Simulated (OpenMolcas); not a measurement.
# Os²⁺ among point charges: CASSCF and CASPT2 levels and susceptibility

Aim: the splitting of the states of Os²⁺ in the field of 6 point charges, its lowest levels with spin-orbit coupling and its magnetic susceptibility.

Program: OpenMolcas 26.06. Level of theory: state-averaged CASSCF and CASPT2, spin-orbit coupling by RASSI with atomic mean-field integrals. These are calculated values, not measurements, unless marked.

### Step 1. What is computed

* Species: Os²⁺ (osmium, Z = 76, 74 electrons)
* Basis: ANO-RCC-VDZP [7s6p4d2f1g], 68 functions
* Scalar Hamiltonian: DKH2, point nucleus
* Inactive shells: 1s 2s 2p 3s 3p 3d 4s 4p 4d 4f 5s 5p
* Active space: 6 electrons in 5 orbitals (5d)
* Some configurations of this space: 5d6
* Orbitals: optimised for each spin and parity, averaged over all roots

Outer shells as boxes (Hund's rule):

5d6
```
5d [↑↓][↑ ][↑ ][↑ ][↑ ]
```

The ion sits among 6 point charges of -1.1 e arranged as an octahedron (Oh), 1.84 Å from the ion.

The work runs as a chain of OpenMolcas steps in one folder; each step below is one input file. Labels, J, g values, rates, χT and fits are worked out afterwards by a script from the matrices that RASSI stores. The input lists half of the charges; inversion (Group=XYZ) makes the rest.

### Step 2. Basis and integrals

a.inp reads:

```
&GATEWAY
Coord
1

Os 0.0 0.0 0.0
Basis=ANO-RCC-VDZP
Group=XYZ
NoMove
AngMom=0.0 0.0 0.0
AMFI
XField
3 Angstrom 0
1.840000 0.000000 0.000000 -1.100000
0.000000 1.840000 0.000000 -1.100000
0.000000 0.000000 1.840000 -1.100000
&SEWARD
```

Started as:

```
OMP_NUM_THREADS=1 MOLCAS_MEM=1689 MOLCAS_PROJECT=a pymolcas a.inp > a.log
```

The log of the run:

```text
Basis set label: OS.ANO-RCC...7S6P4D2F1G.

      Electronic valence basis set:
      ------------------
      Associated Effective Charge  76.000000 au
      Associated Actual Charge     76.000000 au
      Nuclear Model: Point charge

      Shell  nPrim  nBasis  Cartesian Spherical Contaminant
         s      24       7        X
         p      21       6        X
         d      15       4                 X
         f      11       2                 X
         g       4       1                 X
                  Relativistic Douglas-Kroll-Hess integrals:
                    - DKH order of Hamiltonian: 2
                    - DKH order of Properties : 0
                  Atomic mean-field integrals
```

### Step 3. CASSCF: quintets of even parity, 5 roots

a.inp reads:

```
&RASSCF
FileOrb=start.orb
Symmetry=1
Spin=5
nActEl=6 0 0
Inactive=15 19
Ras2=5 0
CIRoot=5 5 1
SDav=5
CIMx=300
Iter=120 100
PrWF=0.3
OrbListing=Nothing
MaxOrb=0
>>> COPY $Project.JobIph JOB001
```

Started as:

```
OMP_NUM_THREADS=1 MOLCAS_MEM=1689 MOLCAS_PROJECT=a pymolcas a.inp > a.log
```

start.orb holds the contracted functions of the basis, ordered by shell, or the orbitals of the step before.

The log of the run, cut to the lines that bear on the results:

```text
[...]
      Number of active orbitals                  5
[...]
      Spin quantum number                      2.0
[...]
      Active orbitals                            5   0
[...]
      Number of CSFs                             5
      Number of root(s) required                 5
[...]
      Convergence after 10 iterations
[...]
      Natural orbitals and occupation numbers for root  1
      sym 1:   1.000000   1.000000   1.000000   2.000000   1.000000
      Natural orbitals and occupation numbers for root  2
      sym 1:   2.000000   1.000000   1.000000   1.000000   1.000000
      Natural orbitals and occupation numbers for root  3
      sym 1:   1.000000   2.000000   1.000000   1.000000   1.000000
::    RASSCF root number  1 Total energy: -17240.62328946
::    RASSCF root number  2 Total energy: -17240.62328946
::    RASSCF root number  3 Total energy: -17240.62328946
::    RASSCF root number  4 Total energy: -17240.55450778
::    RASSCF root number  5 Total energy: -17240.55450778
```

### Step 4. CASSCF: triplets of even parity, 45 roots

a.inp reads:

```
&RASSCF
FileOrb=start.orb
Symmetry=1
Spin=3
nActEl=6 0 0
Inactive=15 19
Ras2=5 0
CIRoot=45 45 1
SDav=45
CIMx=300
Iter=120 100
PrWF=0.3
OrbListing=Nothing
MaxOrb=0
>>> COPY $Project.JobIph JOB002
```

Started as:

```
OMP_NUM_THREADS=1 MOLCAS_MEM=1689 MOLCAS_PROJECT=a pymolcas a.inp > a.log
```

The log of the run, cut to the lines that bear on the results:

```text
[...]
      Number of active orbitals                  5
[...]
      Spin quantum number                      1.0
[...]
      Active orbitals                            5   0
[...]
      Number of CSFs                            45
      Number of root(s) required                45
[...]
      Convergence after  7 iterations
[...]
      Natural orbitals and occupation numbers for root  1
      sym 1:   1.966340   1.599391   0.412905   1.386663   0.634702
      Natural orbitals and occupation numbers for root  2
      sym 1:   1.964930   1.175113   0.857509   1.811322   0.191125
      Natural orbitals and occupation numbers for root  3
      sym 1:   1.965506   1.261404   0.282235   1.724914   0.765941
::    RASSCF root number  1 Total energy: -17240.60361236
::    RASSCF root number  2 Total energy: -17240.60361236
::    RASSCF root number  3 Total energy: -17240.60361236
[...]
::    RASSCF root number 27 Total energy: -17240.47390838
::    RASSCF root number 28 Total energy: -17240.47390838
::    RASSCF root number 29 Total energy: -17240.47390838
::    RASSCF root number 30 Total energy: -17240.47131571
```

### Step 5. CASSCF: singlets of even parity, 50 roots

a.inp reads:

```
&RASSCF
FileOrb=start.orb
Symmetry=1
Spin=1
nActEl=6 0 0
Inactive=15 19
Ras2=5 0
CIRoot=50 50 1
SDav=50
CIMx=300
Iter=120 100
PrWF=0.3
OrbListing=Nothing
MaxOrb=0
>>> COPY $Project.JobIph JOB003
```

Started as:

```
OMP_NUM_THREADS=1 MOLCAS_MEM=1689 MOLCAS_PROJECT=a pymolcas a.inp > a.log
```

The log of the run, cut to the lines that bear on the results:

```text
[...]
      Number of active orbitals                  5
[...]
      Spin quantum number                      0.0
[...]
      Active orbitals                            5   0
[...]
      Number of CSFs                            50
      Number of root(s) required                50
[...]
      Convergence after  7 iterations
[...]
      Natural orbitals and occupation numbers for root  1
      sym 1:   1.975322   0.037017   1.975322   1.975322   0.037017
      Natural orbitals and occupation numbers for root  2
      sym 1:   1.982467   0.994052   1.010043   1.975430   0.038008
      Natural orbitals and occupation numbers for root  3
      sym 1:   1.009982   0.037948   1.982471   1.975487   0.994112
::    RASSCF root number  1 Total energy: -17240.62473108
::    RASSCF root number  2 Total energy: -17240.57281813
::    RASSCF root number  3 Total energy: -17240.57281813
[...]
::    RASSCF root number 27 Total energy: -17240.43534828
::    RASSCF root number 28 Total energy: -17240.43425627
::    RASSCF root number 29 Total energy: -17240.42954405
::    RASSCF root number 30 Total energy: -17240.42245547
```

### Step 6. RASSI: spin-orbit coupling between the states

a.inp reads:

```
&RASSI
NrOfJobIphs=3 5 45 50
1 2 3 4 5
1 2 3 4 5 6 7 8 9 10 11 12 13 14 15 16 17 18 19 20 21 22 23 24 25 26 27
28 29 30 31 32 33 34 35 36 37 38 39 40 41 42 43 44 45
1 2 3 4 5 6 7 8 9 10 11 12 13 14 15 16 17 18 19 20 21 22 23 24 25 26 27
28 29 30 31 32 33 34 35 36 37 38 39 40 41 42 43 44 45 46 47 48 49 50
IphNames
JOB001
JOB002
JOB003
EJob
SpinOrbit
DIPRint=1.0
SOCoupling=1000.0
Subsets=2
Property=9
'ANGMOM' 1 'ANGMOM' 2 'ANGMOM' 3 'MLTPL  1' 1 'MLTPL  1' 2 'MLTPL  1' 3
'AMFI' 1 'AMFI' 2 'AMFI' 3
SOProperty=3
'ANGMOM' 1 'ANGMOM' 2 'ANGMOM' 3
```

The log of the run:

```text
SPIN-FREE ENERGIES:
  (Shifted by EMIN (a.u.) =     -17240.6247310811)

 SF State       Relative EMIN(au)   Rel lowest level(eV)    D:o, cm**(-1)      L_eff

    51             0.0000000000        0.0000000000              0.0000         4.6
     2             0.0014416234        0.0392285724            316.3998         2.0
     3             0.0014416234        0.0392285724            316.3998         2.0
     1             0.0014416234        0.0392285724            316.3998         2.0
     6             0.0211187246        0.5746697723           4635.0243         3.8
     7             0.0211187246        0.5746697723           4635.0243         3.8
     8             0.0211187246        0.5746697723           4635.0243         3.8
     9             0.0397804891        1.0824822552           8730.8082         4.0
    10             0.0397804891        1.0824822552           8730.8082         4.0
    11             0.0397804891        1.0824822552           8730.8082         4.0
    52             0.0519129536        1.4126234326          11393.5764         5.2
    53             0.0519129536        1.4126234326          11393.5764         5.2
    54             0.0519129536        1.4126234326          11393.5764         5.2
     4             0.0702233059        1.9108735017          15412.2342         2.0
     5             0.0702233059        1.9108735017          15412.2342         2.0
    14             0.0756492196        2.0585201345          16603.0846         4.5
    12             0.0756492196        2.0585201345          16603.0846         4.5
    13             0.0756492196        2.0585201345          16603.0846         4.5
    16             0.0811196815        2.2073789854          17803.7122         4.4
    15             0.0811196815        2.2073789854          17803.7122         4.4
    17             0.0811196815        2.2073789854          17803.7122         4.4
    19             0.0868322659        2.3628263259          19057.4795         4.1
    18             0.0868322659        2.3628263259          19057.4795         4.1
    55             0.0889319887        2.4199626951          19518.3154         4.8
    56             0.0889319887        2.4199626951          19518.3154         4.8
    57             0.0889319887        2.4199626951          19518.3154         4.8
    22             0.0908104174        2.4710773440          19930.5829         3.0
    20             0.0908104174        2.4710773440          19930.5829         3.0
    21             0.0908104174        2.4710773440          19930.5829         3.0
    23             0.1068520498        2.9075923986          23451.3142         2.6
    24             0.1068520498        2.9075923986          23451.3142         2.6
    25             0.1068520498        2.9075923986          23451.3142         2.6
    58             0.1133998964        3.0857683800          24888.4004         4.5
    59             0.1133998964        3.0857683800          24888.4004         4.5
    60             0.1147839341        3.1234299664          25192.1616         4.6
    61             0.1147839341        3.1234299664          25192.1616         4.6
    62             0.1147839341        3.1234299664          25192.1616         4.6
    63             0.1167520394        3.1769848385          25624.1108         4.5
    26             0.1224616293        3.3323506946          26877.2209         3.0
    64             0.1347041090        3.6654855395          29564.1347         4.5
Eigenvalues of complex Hamiltonian:
   -----------------------------------
  (Shifted by EMIN (a.u.) =     -17240.6247310811)

 SO State       Relative EMIN(au)   Rel lowest level(eV)    D:o, cm**(-1)     J-value

     1            -0.0350984178        0.0000000000              0.0000         3.1
     2            -0.0223858473        0.3459266639           2790.0867         2.9
     3            -0.0223858473        0.3459266638           2790.0867         3.0
     4            -0.0195809390        0.4222521094           3405.6929         3.3
     5            -0.0195809390        0.4222521093           3405.6929         3.3
     6            -0.0195809390        0.4222521094           3405.6929         1.9
     7            -0.0192602518        0.4309784513           3476.0756         3.2
     8            -0.0192602518        0.4309784514           3476.0756         2.9
     9            -0.0192602518        0.4309784513           3476.0756         2.9
    10            -0.0099301669        0.6848629945           5523.7926         2.4
    11            -0.0099301669        0.6848629946           5523.7926         2.5
    12            -0.0099301669        0.6848629946           5523.7926         2.2
    13            -0.0043542541        0.8365913120           6747.5640         2.0
    14            -0.0043542541        0.8365913120           6747.5640         2.7
    15            -0.0043542541        0.8365913120           6747.5640         2.1
    16            -0.0009050717        0.9304483475           7504.5720         3.0
    17             0.0144067204        1.3471034351          10865.1219         3.2
    18             0.0144067204        1.3471034353          10865.1219         3.3
    19             0.0197966189        1.4937700470          12048.0679         3.3
    20             0.0197966189        1.4937700469          12048.0679         3.2
    21             0.0197966189        1.4937700470          12048.0679         3.6
    22             0.0223004455        1.5619026388          12597.5944         3.2
    23             0.0223004455        1.5619026386          12597.5944         2.6
    24             0.0223004455        1.5619026385          12597.5944         3.0
    25             0.0324442462        1.8379295168          14823.9013         3.6
    26             0.0324442462        1.8379295168          14823.9013         3.1
    27             0.0350555336        1.9089862683          15397.0126         3.3
    28             0.0350555336        1.9089862684          15397.0126         3.3
    29             0.0350555336        1.9089862683          15397.0126         2.9
    30             0.0390683022        2.0181792628          16277.7135         3.4
    31             0.0390683022        2.0181792628          16277.7135         3.4
    32             0.0390683022        2.0181792627          16277.7135         3.4
    33             0.0409170007        2.0684849130          16683.4559         4.0
    34             0.0459020976        2.2041363090          17777.5582         3.6
    35             0.0459020976        2.2041363088          17777.5582         3.5
    36             0.0459020976        2.2041363089          17777.5582         3.7
    37             0.0472594675        2.2410722273          18075.4665         3.3
    38             0.0519786066        2.3694865438          19111.1978         2.4
    39             0.0519786066        2.3694865437          19111.1978         2.3
    40             0.0549184803        2.4494845807          19756.4255         2.5
    41             0.0549184803        2.4494845808          19756.4255         2.5
Weights of the five most important spin-orbit-free states for each spin-orbit state.

 SO State  Total energy (au)           Spin-free states, spin, and weights
 -------------------------------------------------------------------------------------------------------
    1        -0.035098      51 0.0  0.4026    7 1.0  0.1203    6 1.0  0.1203    8 1.0  0.1203    2 2.0  0.0606
    2        -0.022386       2 2.0  0.3144    3 2.0  0.2344    8 1.0  0.1014    6 1.0  0.0848    1 2.0  0.0736
    3        -0.022386       1 2.0  0.3413    3 2.0  0.1805    7 1.0  0.1163    2 2.0  0.1005    6 1.0  0.0550
    4        -0.019581       3 2.0  0.5194    1 2.0  0.1044    6 1.0  0.0595    7 1.0  0.0483    8 1.0  0.0477
    5        -0.019581       1 2.0  0.5209    3 2.0  0.0939    8 1.0  0.0670    6 1.0  0.0558   10 1.0  0.0470
    6        -0.019581       2 2.0  0.5908    7 1.0  0.0745   11 1.0  0.0459    8 1.0  0.0407    6 1.0  0.0402
    7        -0.019260       3 2.0  0.3549    1 2.0  0.3496    2 2.0  0.1163    7 1.0  0.0452    6 1.0  0.0235
    8        -0.019260       2 2.0  0.3541    3 2.0  0.3117    1 2.0  0.1549    6 1.0  0.0423    8 1.0  0.0406
    9        -0.019260       2 2.0  0.3503    1 2.0  0.3162    3 2.0  0.1542    7 1.0  0.0378    8 1.0  0.0281
   10        -0.009930       3 2.0  0.3128    1 2.0  0.1978    8 1.0  0.1571    2 2.0  0.1175    7 1.0  0.0899
   11        -0.009930       1 2.0  0.3857    3 2.0  0.2172    8 1.0  0.1339    6 1.0  0.1018    7 1.0  0.0734
   12        -0.009930       2 2.0  0.4853    7 1.0  0.1458    6 1.0  0.1452    3 2.0  0.0981    1 2.0  0.0446
```

These steps: 18 s of run time, 1 thread of Intel Xeon 6975P-C (Granite Rapids), shared host.

States without spin-orbit coupling:

```csv
state,degeneracy,E (cm-1),free-ion L (%)
1A1,1,0,G (53)
5T2,3,316,D (100)
3T1,3,4635,H (46)
3T2,3,8731,G (35)
1T1,3,11394,I (59)
5E,2,15412,D (100)
3T1,3,16603,H (69)
3T2,3,17804,G (50)
3E,2,19057,G (50)
1T2,3,19518,I (56)
3T1,3,19931,G (46)
3T2,3,23451,D (52)
1E,2,24888,G (73)
1T2,3,25192,I (46)
1A1,1,25624,I (52)
3A2,1,26877,F (100)
1T1,3,29564,G (49)
1A2,1,30363,I (62)
3T1,3,30832,H (55)
3E,2,31521,H (64)
1T2,3,31962,F (33)
3T2,3,33102,F (41)
3A1,1,33671,G (100)
3T1,3,36223,F (38)
```

With spin-orbit coupling:

```csv
E (cm-1),Degeneracy,Label,2S+1
0.0,1,A1,1
2790,2,E,5
3406,3,T1,5
3476,3,T2,5
5524,3,T2,5
6748,3,T1,5
7505,1,A1,5
10865,2,E,3
12048,3,T1,3
12598,3,T2,3
14824,2,E,3
15397,3,T1,3
16278,3,T2,3
16683,1,A2,3
17778,3,T1,3
18075,1,A1,3
19111,2,E,3
19756,3,T2,5
19905,1,A1,5
20578,3,T1,5
20682,1,A2,5
22028,3,T2,3
22034,2,E,3
22994,3,T1,3
```

The table of states holds 24 of 43 computed; the rest, higher up, is left out.

Powder χT (cm³ K/mol): 0.00 at 2 K, 0.00 at 5 K, 0.01 at 10 K, 0.02 at 20 K, 0.04 at 50 K, 0.08 at 100 K, 0.13 at 150 K, 0.17 at 200 K, 0.21 at 250 K, 0.25 at 300 K.

Orbitals of the lowest block (energies include the constant potential of the surroundings):

```csv
shell,space,energy (hartree),mean occupation,⟨r²⟩ (bohr²)
1s,inactive,-2722.5847,2.000,0.000402
2s,inactive,-478.8607,2.000,0.00656
2p,inactive,-418.6873,6.000,0.00546
3s,inactive,-112.9071,2.000,0.0428
3p,inactive,-94.8084,6.000,0.0435
3d,inactive,-73.6563,10.000,0.0364
4s,inactive,-24.1349,2.000,0.211
4p,inactive,-18.0586,6.000,0.239
4d,inactive,-10.1846,10.000,0.277
4f,inactive,-1.4189,14.000,0.371
5s,inactive,-2.7590,2.000,1.17
5p,inactive,-1.0918,6.000,1.56
5d,RAS2,,6.000,3.72
```

[end of part 1 of 2]
